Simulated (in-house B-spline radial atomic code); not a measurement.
# Bh⁶⁸⁺: excited configurations

Aim: the energies of several excited configurations of Bh⁶⁸⁺ above a reference configuration, each from its own self-consistent run.

The numbers are computed with in-house B-spline radial atomic code version 1 (Dirac-Hartree-Fock, average of configuration, Fermi nucleus, basis-set limit), except any that are marked as measured or tabulated.

### Step 1. The system

- element: bohrium (Z = 107)
- charge: +68
- electrons: 39
- configuration: [Kr] 4d3
- Hamiltonian: Dirac-Coulomb
- nucleus: Fermi, rms radius 5.973 fm

Outer shells as boxes (Hund's rule):

[Kr] 4d3
```
[Kr] core
4d [↑ ][↑ ][↑ ][  ][  ]
```

The boxes draw the filling by Hund's rule, which heavy ions in jj coupling don't follow; these runs average over all states of the configuration.

Input settings:

```ini
Z = 107
electrons = 39.0
configuration = [Kr] 4d3
hamiltonian = dirac
method = hf
spin_polarised = False
nucleus = fermi
rms_radius = 5.973322202599964
mass_number = 270
atomic_mass = 270.133366
speed_of_light = 137.035999084
```

From the earlier run of the reference: total energy -37720.286689 hartree. Levels, eight at most:

```
orbital  occupation  energy (eV)  <r> (bohr)
  3p3/2           4     -10671.3      0.1270
  3d3/2           4     -9981.79      0.1086
  3d5/2           6     -9603.26      0.1145
  4s1/2           2     -6218.65      0.2314
  4p1/2           2     -5994.92      0.2260
  4p3/2           4     -5288.77      0.2565
  4d3/2         1.2     -4987.46      0.2433
  4d5/2         1.8     -4857.51      0.2511
```

### Step 2. Configuration [Ar] 3d10 4s2 4p5 4d3 8g1

The settings differ from step 1 so:

```diff
@@ -2,3 +2,3 @@
 electrons = 39.0
-configuration = [Kr] 4d3
+configuration = [Ar] 3d10 4s2 4p5 4d3 8g1
 hamiltonian = dirac
```

From the run's result record (rounded, not every field):

```text
{
  "status": "converged",
  "iterations": 8,
  "energy [hartree]": {"total": -37555.275536, "kinetic": 52425.421486, "nuclear": -95665.6912541, "coulomb": 6116.80112695, "exact_exchange": -431.806894828},
  "breit [hartree]": {"gaunt": 70.31054, "retardation": -6.989504, "frequency_dependence": -2.063963},
  "qed [hartree]": {"self_energy": 68.13395, "uehling": -22.18847, "wichmann_kroll": 1.362094},
  "recoil [hartree]": 0.04181731,
  "total_with_corrections [hartree]": -37446.6690708,
  "orbitals [hartree, bohr; first row names the columns]": [
    ["name", "occ", "eps", "<r>"],
    ["1s1/2", 2.0, -6418.6241, 0.010697],
    ["2s1/2", 2.0, -1412.4446, 0.043883],
    ["2p1/2", 2.0, -1374.9221, 0.034566],
    ["2p3/2", 4.0, -1065.719, 0.046989],
    ["3s1/2", 2.0, -489.16434, 0.11422],
    ["3p1/2", 2.0, -472.16027, 0.10616],
    ["3p3/2", 4.0, -395.27502, 0.12702],
    ["3d3/2", 4.0, -370.09162, 0.10852],
    ["3d5/2", 6.0, -356.14348, 0.11433],
    ["4s1/2", 2.0, -230.74042, 0.23084],
    ["4p1/2", 1.6667, -222.78105, 0.22529],
    ["4p3/2", 3.3333, -196.67686, 0.25548],
    ["4d3/2", 1.2, -185.59456, 0.24231],
    ["4d5/2", 1.8, -180.78016, 0.25008],
    ["8g7/2", 0.44444, -38.000431, 1.2141],
    ["8g9/2", 0.55556, -37.92238, 1.2171]
  ],
  "sum_r [bohr^k]": {"-1": 894.6279, "1": 6.08062, "2": 2.64366},
  "energy_minus_base [hartree]": 165.011153,
  "energy_minus_base_with_corrections [hartree]": 164.643364
}
```

Wall time 0.81 s (1 thread, shared host).

energy_minus_base is the energy less that of the reference run.

### Step 3. Run with [Kr] 4d2 7p1

The settings differ from step 2 so:

```diff
@@ -2,3 +2,3 @@
 electrons = 39.0
-configuration = [Ar] 3d10 4s2 4p5 4d3 8g1
+configuration = [Kr] 4d2 7p1
 hamiltonian = dirac
```

Main fields:

```text
{
  "status": "converged",
  "iterations": 8,
  "energy [hartree]": {"total": -37596.9536955, "kinetic": 52509.5616108, "nuclear": -95806.3176173, "coulomb": 6135.28195752, "exact_exchange": -435.479646562},
  "breit [hartree]": {"gaunt": 70.56789, "retardation": -7.02216, "frequency_dependence": -2.08435},
  "qed [hartree]": {"self_energy": 68.20565, "uehling": -22.2016, "wichmann_kroll": 1.363131},
  "recoil [hartree]": 0.04179741,
  "total_with_corrections [hartree]": -37488.083335,
  "orbitals [hartree, bohr; first row names the columns]": [
    ["name", "occ", "eps", "<r>"],
    ["1s1/2", 2.0, -6417.5777, 0.010697],
    ["2s1/2", 2.0, -1411.9398, 0.043887],
    ["2p1/2", 2.0, -1374.3483, 0.034568],
    ["2p3/2", 4.0, -1065.2535, 0.04699],
    ["3s1/2", 2.0, -488.84427, 0.11422],
    ["3p1/2", 2.0, -471.85837, 0.10608],
    ["3p3/2", 4.0, -394.97847, 0.12688],
    ["3d3/2", 4.0, -369.73236, 0.10853],
    ["3d5/2", 6.0, -355.78693, 0.11435],
    ["4s1/2", 2.0, -230.65085, 0.23087],
    ["4p1/2", 2.0, -222.4204, 0.22539],
    ["4p3/2", 4.0, -196.29851, 0.25568],
    ["4d3/2", 0.8, -185.41477, 0.24231],
    ["4d5/2", 1.2, -180.59917, 0.25011],
    ["7p1/2", 0.33333, -59.510226, 0.85645],
    ["7p3/2", 0.66667, -55.817147, 0.91408]
  ],
  "sum_r [bohr^k]": {"-1": 895.9424, "1": 5.758706, "2": 1.866318},
  "energy_minus_base [hartree]": 123.332993,
  "energy_minus_base_with_corrections [hartree]": 123.229099
}
```

Run time: 0.61 s. Hardware: 1 thread, shared host.

### Step 4. [Ar] 3d9 4s2 4p6 4d3 5g1

The settings differ from step 3 so:

```diff
@@ -2,3 +2,3 @@
 electrons = 39.0
-configuration = [Kr] 4d2 7p1
+configuration = [Ar] 3d9 4s2 4p6 4d3 5g1
 hamiltonian = dirac
```

Main fields:

```text
{
  "status": "converged",
  "iterations": 8,
  "energy [hartree]": {"total": -37459.9277186, "kinetic": 52369.3318565, "nuclear": -95482.3321628, "coulomb": 6078.46228605, "exact_exchange": -425.389698318},
  "breit [hartree]": {"gaunt": 70.09323, "retardation": -6.970659, "frequency_dependence": -2.080217},
  "qed [hartree]": {"self_energy": 68.21766, "uehling": -22.20872, "wichmann_kroll": 1.363536},
  "recoil [hartree]": 0.04192343,
  "total_with_corrections [hartree]": -37351.4709601,
  "orbitals [hartree, bohr; first row names the columns]": [
    ["name", "occ", "eps", "<r>"],
    ["1s1/2", 2.0, -6420.671, 0.010697],
    ["2s1/2", 2.0, -1414.8198, 0.043874],
    ["2p1/2", 2.0, -1377.2987, 0.034557],
    ["2p3/2", 4.0, -1068.048, 0.046964],
    ["3s1/2", 2.0, -490.07488, 0.11398],
    ["3p1/2", 2.0, -473.19282, 0.10582],
    ["3p3/2", 4.0, -395.88213, 0.12653],
    ["3d3/2", 3.6, -371.3358, 0.10809],
    ["3d5/2", 5.4, -357.27553, 0.11386],
    ["4s1/2", 2.0, -230.35531, 0.23024],
    ["4p1/2", 2.0, -222.22058, 0.22468],
    ["4p3/2", 4.0, -195.91405, 0.25497],
    ["4d3/2", 1.2, -185.01504, 0.24149],
    ["4d5/2", 1.8, -180.15382, 0.24933],
    ["5g7/2", 0.44444, -97.982653, 0.37727],
    ["5g9/2", 0.55556, -97.690742, 0.3794]
  ],
  "sum_r [bohr^k]": {"-1": 892.9147, "1": 5.362576, "2": 1.176374},
  "energy_minus_base [hartree]": 260.35897,
  "energy_minus_base_with_corrections [hartree]": 259.841474
}
```

It took 0.75 s on 1 thread, shared host.

### Step 5. [Ar] 3d10 4s2 4p5 4d3 7s1

The settings differ from step 4 so:

```diff
@@ -2,3 +2,3 @@
 electrons = 39.0
-configuration = [Ar] 3d9 4s2 4p6 4d3 5g1
+configuration = [Ar] 3d10 4s2 4p5 4d3 7s1
 hamiltonian = dirac
```

Main fields:

```text
{
  "status": "converged",
  "iterations": 8,
  "energy [hartree]": {"total": -37578.0615893, "kinetic": 52462.3460155, "nuclear": -95740.7108842, "coulomb": 6132.33977314, "exact_exchange": -432.036493729},
  "breit [hartree]": {"gaunt": 70.35976, "retardation": -6.99664, "frequency_dependence": -2.063091},
  "qed [hartree]": {"self_energy": 68.18279, "uehling": -22.20552, "wichmann_kroll": 1.363046},
  "recoil [hartree]": 0.04184712,
  "total_with_corrections [hartree]": -37469.3793992,
  "orbitals [hartree, bohr; first row names the columns]": [
    ["name", "occ", "eps", "<r>"],
    ["1s1/2", 2.0, -6418.073, 0.010697],
    ["2s1/2", 2.0, -1411.9839, 0.043884],
    ["2p1/2", 2.0, -1374.4329, 0.034567],
    ["2p3/2", 4.0, -1065.2536, 0.046991],
    ["3s1/2", 2.0, -488.78189, 0.11423],
    ["3p1/2", 2.0, -471.75974, 0.10617],
    ["3p3/2", 4.0, -394.8906, 0.12703],
    ["3d3/2", 4.0, -369.69228, 0.10853],
    ["3d5/2", 6.0, -355.74896, 0.11435],
    ["4s1/2", 2.0, -230.41038, 0.23084],
    ["4p1/2", 1.6667, -222.43766, 0.22531],
    ["4p3/2", 3.3333, -196.34067, 0.25552],
    ["4d3/2", 1.2, -185.25179, 0.24235],
    ["4d5/2", 1.8, -180.43951, 0.25012],
    ["7s1/2", 1.0, -60.743438, 0.85273]
  ],
  "sum_r [bohr^k]": {"-1": 895.3295, "1": 5.718079, "2": 1.78252},
  "energy_minus_base [hartree]": 142.225099,
  "energy_minus_base_with_corrections [hartree]": 141.933035
}
```

It took 0.65 s on 1 thread, shared host.

Radial density 4πr²n(r) and radial functions P(r) = rR(r):

```
r (bohr)      4πr²n    4p3/2    4d5/2    7s1/2
 0.00119      65.97   0.0173   0.0001   0.2073
 0.00180      98.03   0.0358   0.0004   0.2445
 0.00272      135.7   0.0726   0.0014   0.2715
 0.00410      169.6   0.1431   0.0043   0.2716
 0.00619      185.2   0.2715   0.0132   0.2196
 0.00935      173.4   0.4834   0.0391   0.0882
  0.0141      156.5   0.7752   0.1091  -0.1244
  0.0213      178.3   1.0447   0.2806  -0.3420
  0.0322      212.1   0.9879   0.6347  -0.3591
  0.0486      179.1   0.2088   1.1659   0.0211
  0.0733      176.8  -1.0887   1.5007   0.5060
   0.111      181.5  -1.3133   0.7673   0.1682
   0.167      83.86   0.7277  -1.1838  -0.6677
   0.252      60.13   2.3583  -2.2938   0.2485
   0.381      11.61   1.2120  -1.1730   0.4256
   0.575      1.045   0.1365  -0.1507  -0.9525
   0.868      1.882   0.0020  -0.0028   1.3717
    1.31     0.2449   0.0000   0.0000   0.4947
    1.98  5.605e-05   0.0000   0.0000   0.0075
    2.98  3.407e-11   0.0000   0.0000   0.0000
```

Clear maxima of the radial density (full grid of the record): 0.0062, 0.032, 0.090, 0.87 bohr.

### Step 6. Configuration [Kr] 4d2 6f1

The settings differ from step 5 so:

```diff
@@ -2,3 +2,3 @@
 electrons = 39.0
-configuration = [Ar] 3d10 4s2 4p5 4d3 7s1
+configuration = [Kr] 4d2 6f1
 hamiltonian = dirac
```

Main fields:

```text
{
  "status": "converged",
  "iterations": 8,
  "energy [hartree]": {"total": -37610.2431675, "kinetic": 52516.7293553, "nuclear": -95845.5789115, "coulomb": 6154.19235831, "exact_exchange": -435.58596965},
  "breit [hartree]": {"gaunt": 70.52942, "retardation": -7.017831, "frequency_dependence": -2.081232},
  "qed [hartree]": {"self_energy": 68.19456, "uehling": -22.19973, "wichmann_kroll": 1.362987},
  "recoil [hartree]": 0.04182645,
  "total_with_corrections [hartree]": -37501.4131655,
  "orbitals [hartree, bohr; first row names the columns]": [
    ["name", "occ", "eps", "<r>"],
    ["1s1/2", 2.0, -6417.174, 0.010697],
    ["2s1/2", 2.0, -1411.443, 0.043886],
    ["2p1/2", 2.0, -1373.8684, 0.034567],
    ["2p3/2", 4.0, -1064.7483, 0.046989],
    ["3s1/2", 2.0, -488.31305, 0.11423],
    ["3p1/2", 2.0, -471.32548, 0.10609],
    ["3p3/2", 4.0, -394.45425, 0.12689],
    ["3d3/2", 4.0, -369.20501, 0.10854],
    ["3d5/2", 6.0, -355.26014, 0.11435],
    ["4s1/2", 2.0, -230.18882, 0.23094],
    ["4p1/2", 2.0, -221.95444, 0.22547],
    ["4p3/2", 4.0, -195.85364, 0.25578],
    ["4d3/2", 0.8, -184.96547, 0.24241],
    ["4d5/2", 1.2, -180.15447, 0.25022],
    ["6f5/2", 0.42857, -70.574627, 0.64529],
    ["6f7/2", 0.57143, -70.1619, 0.64991]
  ],
  "sum_r [bohr^k]": {"-1": 896.3093, "1": 5.512807, "2": 1.447236},
  "energy_minus_base [hartree]": 110.043521,
  "energy_minus_base_with_corrections [hartree]": 109.899269
}
```

Wall time 0.73 s (1 thread, shared host).

### Step 7. The excitation energies

| net move | configuration | energy above the reference (eV) | with Breit, QED, recoil (eV) | largest <r> (bohr) |
| --- | --- | --- | --- | --- |
| 4d → 6f | [Kr] 4d2 6f1 | 2994.44 | 2990.51 | 0.650 |
| 4d → 7p | [Kr] 4d2 7p1 | 3356.06 | 3353.23 | 0.914 |
| 4p → 7s | [Ar] 3d10 4s2 4p5 4d3 7s1 | 3870.14 | 3862.19 | 0.853 |
| 4p → 8g | [Ar] 3d10 4s2 4p5 4d3 8g1 | 4490.18 | 4480.17 | 1.22 |
| 3d → 5g | [Ar] 3d9 4s2 4p6 4d3 5g1 | 7084.73 | 7070.65 | 0.379 |

Quantum defects of the promoted electron, δ = n − ζ/√(−2ε) with ζ = 69 and ε its orbital energy in hartree:

| promotion | δ |
| --- | --- |
| 4d → 6f | 0.182 |
| 4d → 7p | 0.540 |
| 4p → 7s | 0.740 |
| 4p → 8g | 0.081 |
| 3d → 5g | 0.067 |

At the bottom stands 4d → 6f (2994.44 eV), at the top 3d → 5g (7084.73 eV). 1 of them lies more than 2 % above the ionisation threshold that Koopmans' theorem gives (4857.51 eV), where such states can decay by emitting an electron. Of those tabulated, the defect is largest for 7s (0.74) and least for 5g (0.07); at this charge much of the defect is relativistic. Two partly filled shells share a symmetry and can mix in the average, which may lower the energy, for: 3d → 5g. These are averages over configurations, without correlation, not spectroscopic levels.
